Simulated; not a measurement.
# CHGeP (singlet): inputs that go wrong

3 inputs are run for CHGeP (singlet) as typed; the log has to tell whether the result can be used and what must change.

Computed with an electronic-structure code, Gaussian basis. Level: the settings change from run to run.

28 further runs of the same task are left out: 4 for a mislabelled method, 8 that didn't finish, 16 set aside as unsound or not needed.

## Step 1: The system

The geometry is a PBE0/def2-TZVP stationary point (not a proven minimum) of the parent state, kept for this charge and spin. No spin-orbit coupling is included. The filled d shell of Ge may be among the frozen orbitals whatever the setting's name suggests; the logs give the count.

4 atoms, charge 0, spin multiplicity 1.

Atoms are counted from 1 here; the program's logs count them from 0.

Bond lengths: C1–P2 1.655 Å, P2–Ge3 2.229 Å, Ge3–H4 1.554 Å. Angles: C1–P2–Ge3 111.8°, P2–Ge3–H4 113.9°.

Coordinates:

```mol
CHGeP
  3D, bonds by distance, orders not assigned

  4  3  0  0  0  0  0  0  0  0999 V2000
    0.0000   -0.7842    2.2757 C   0  0
    0.0000    0.5188    1.2546 P   0  0
    0.0000   -0.1065   -0.8851 Ge  0  0
    0.0000    1.0814   -1.8877 H   0  0
  1  2  8  0
  2  3  8  0
  3  4  8  0
M  END
```

## Step 2: Input 1

Input file in.yaml:

```yaml
crystal:
  periodic: [false, false, false]
  atoms:
    - {symbol: C, position_ang: [0.000000, -0.784213, 2.275657]}
    - {symbol: P, position_ang: [0.000000, 0.518760, 1.254642]}
    - {symbol: Ge, position_ang: [0.000000, -0.106539, -0.885057]}
    - {symbol: H, position_ang: [0.000000, 1.081369, -1.887679]}
basis:
  gaussian: {orbitals: STO-3G}
correlation: {method: fic_mrcisd_q, electrons: outside_noble_gas, active_space: {window: {electrons: 2, orbitals: 2}}}
scf: {lower_state_search: full}
magnetization: {spin_polarized: true, initial_magnetization: 0}
```

Command:

```bash
> dft run in.yaml --threads 1 --pin off --events-out ev --progress --plain --max-ram 2393MiB
```

Log:

```text
Error: invalid value for `correlation.active_space`: it starts from restricted Hartree–Fock orbitals; set hamiltonian.xc: hf without magnetization.spin_polarized
```

Wall time 0.03 s (1 thread of Arm Neoverse V2, shared host).

What is wrong: The run was refused. An active space is asked on unrestricted orbitals. Cure: drop spin_polarized: true.

## Step 3: Input 2

Input file in.yaml:

```yaml
crystal:
  periodic: [false, false, false]
  atoms:
    - {symbol: C, position_ang: [0.000000, -0.784213, 2.275657]}
    - {symbol: P, position_ang: [0.000000, 0.518760, 1.254642]}
    - {symbol: Ge, position_ang: [0.000000, -0.106539, -0.885057]}
    - {symbol: H, position_ang: [0.000000, 1.081369, -1.887679]}
basis:
  gaussian: {orbitals: 6-31G, point_charges: [{charge: -0.50, position_ang: [4.218, -0.485, -0.921]}]}
correlation: {active_space: {window: {electrons: 2, orbitals: 2}, states: [{multiplicity: 1, weights: [1, 1]}], root: 2}}
accuracy: high
```

The command is unchanged.

Log:

```text
Error: the active space averages no state 2, counted from zero
```

It took 0.03 s on 1 thread of Arm Neoverse V2, shared host.

**Diagnosis.** The run was refused. The root asked for lies beyond the states averaged. Fix: average more states or name a lower root.

## Step 4: Input 3

Input file in.yaml:

```yaml
crystal:
  periodic: [false, false, false]
  atoms:
    - {symbol: C, position_ang: [0.000000, -1.481927, 4.300309]}
    - {symbol: P, position_ang: [0.000000, 0.980301, 2.370897]}
    - {symbol: Ge, position_ang: [0.000000, -0.201327, -1.672492]}
    - {symbol: H, position_ang: [0.000000, 2.043463, -3.567147]}
basis:
  gaussian: {orbitals: 6-31G, fitting: {mean_field: def2-universal-jkfit}}
magnetization: {spin_polarized: false}
correlation: {method: bccd_t, electrons: outside_noble_gas}
```

The command is unchanged.

Log, shortened:

```text
Functional definition: HF
  name "HF"
  cite "Fock, Z. Phys. 61, 126 (1930) doi:10.1007/BF01340294"
  parent pbe
[...]
487 factors; integrals over basis functions are off by at most 1.8e-1 eV
[...]
mean field -66764.86797443 eV, -2453.5636432073 hartree, gradient 1.9e-6 eV, S^2 0.000000; 23 other end points of the search recorded, 0 dependent functions left out; unrestricted orbitals would lower it
[...]
determinant -66764.86797443 eV, -2453.5636432073 hartree, with singles and doubles -66771.55060182 eV, -2453.8092252342 hartree
determinant -66764.63770257 eV, -2453.5551808727 hartree, with singles and doubles -66771.23641993 eV, -2453.7976792628 hartree
determinant -66764.54246265 eV, -2453.5516808702 hartree, with singles and doubles -66771.11195894 eV, -2453.7931054057 hartree
determinant -66764.38368767 eV, -2453.5458459972 hartree, with singles and doubles -66770.92538769 eV, -2453.7862490389 hartree
determinant -66764.34381021 eV, -2453.5443805277 hartree, with singles and doubles -66770.84565969 eV, -2453.7833190889 hartree
[...]
determinant -66762.22052078 eV, -2453.4663510802 hartree, with singles and doubles -66783.72744304 eV, -2454.2567158955 hartree
[...]
unrestricted determinant -66772.87631804 eV, -2453.8579444068 hartree, S^2 3.8005
20 core orbitals not correlated: weight in the atoms' cores, before any rotation towards them, 1.000 or more for the frozen orbitals, at most 0.000 for the correlated occupied ones
reference -66764.86797443 eV, -2453.5636432073 hartree; 7, 7 occupied and 26, 26 virtual orbitals, 487 factors
second order -4.54155189 eV of doubles, -0.00000000 eV of singles
cycle   1  -7.27173970 eV  change   -6.8e-2 eV  update   8.4e-2
[...]
cycle 128  -7.10305767 eV  change   -2.8e-6 eV  update   4.4e-6
perturbative correction -0.49308390 eV, -0.0181204990 hartree
WARN: these amplitudes may be one of several solutions (largest doubles amplitude 0.54, level shift 3.05 eV)
WARN: in the space of 8 natural orbitals, full CI finds another state of this spin 3.196 eV below this run's state, or below the method's energy where it doesn't find this run's state
WARN: the method's energy lies above the unrestricted determinant's, so it is not that of the lowest state
Total energy: -66772.46411600 eV, -2453.8427962612 hartree
```

It took 57 s on 1 thread of Arm Neoverse V2, shared host.

Diagnosis: The run converged, which proves nothing about the input. The coordinates are scaled by the bohr-ångström factor. The shortest distance is 2.94 Å, against 1.55 Å in the geometry of step 1. Its energy belongs to another geometry. Cure: restore the coordinates in ångström.

## Step 5: How the runs ended

```tsv
input	level	ended	cause	time
1	MRCISD+Q(2,2)/STO-3G	refused	an active space is asked on unrestricted orbitals	0.03 s
2	CASSCF(2,2)/6-31G	refused	the root asked for lies beyond the states averaged	0.03 s
3	BCCD(T) on RHF/6-31G	converged	the coordinates are scaled by the bohr-ångström factor	57 s
```

2 refused, 1 converged. The input that converges on a wrong geometry or spin is the dangerous one: no error points at it, so geometry and ⟨S²⟩ have to be checked.
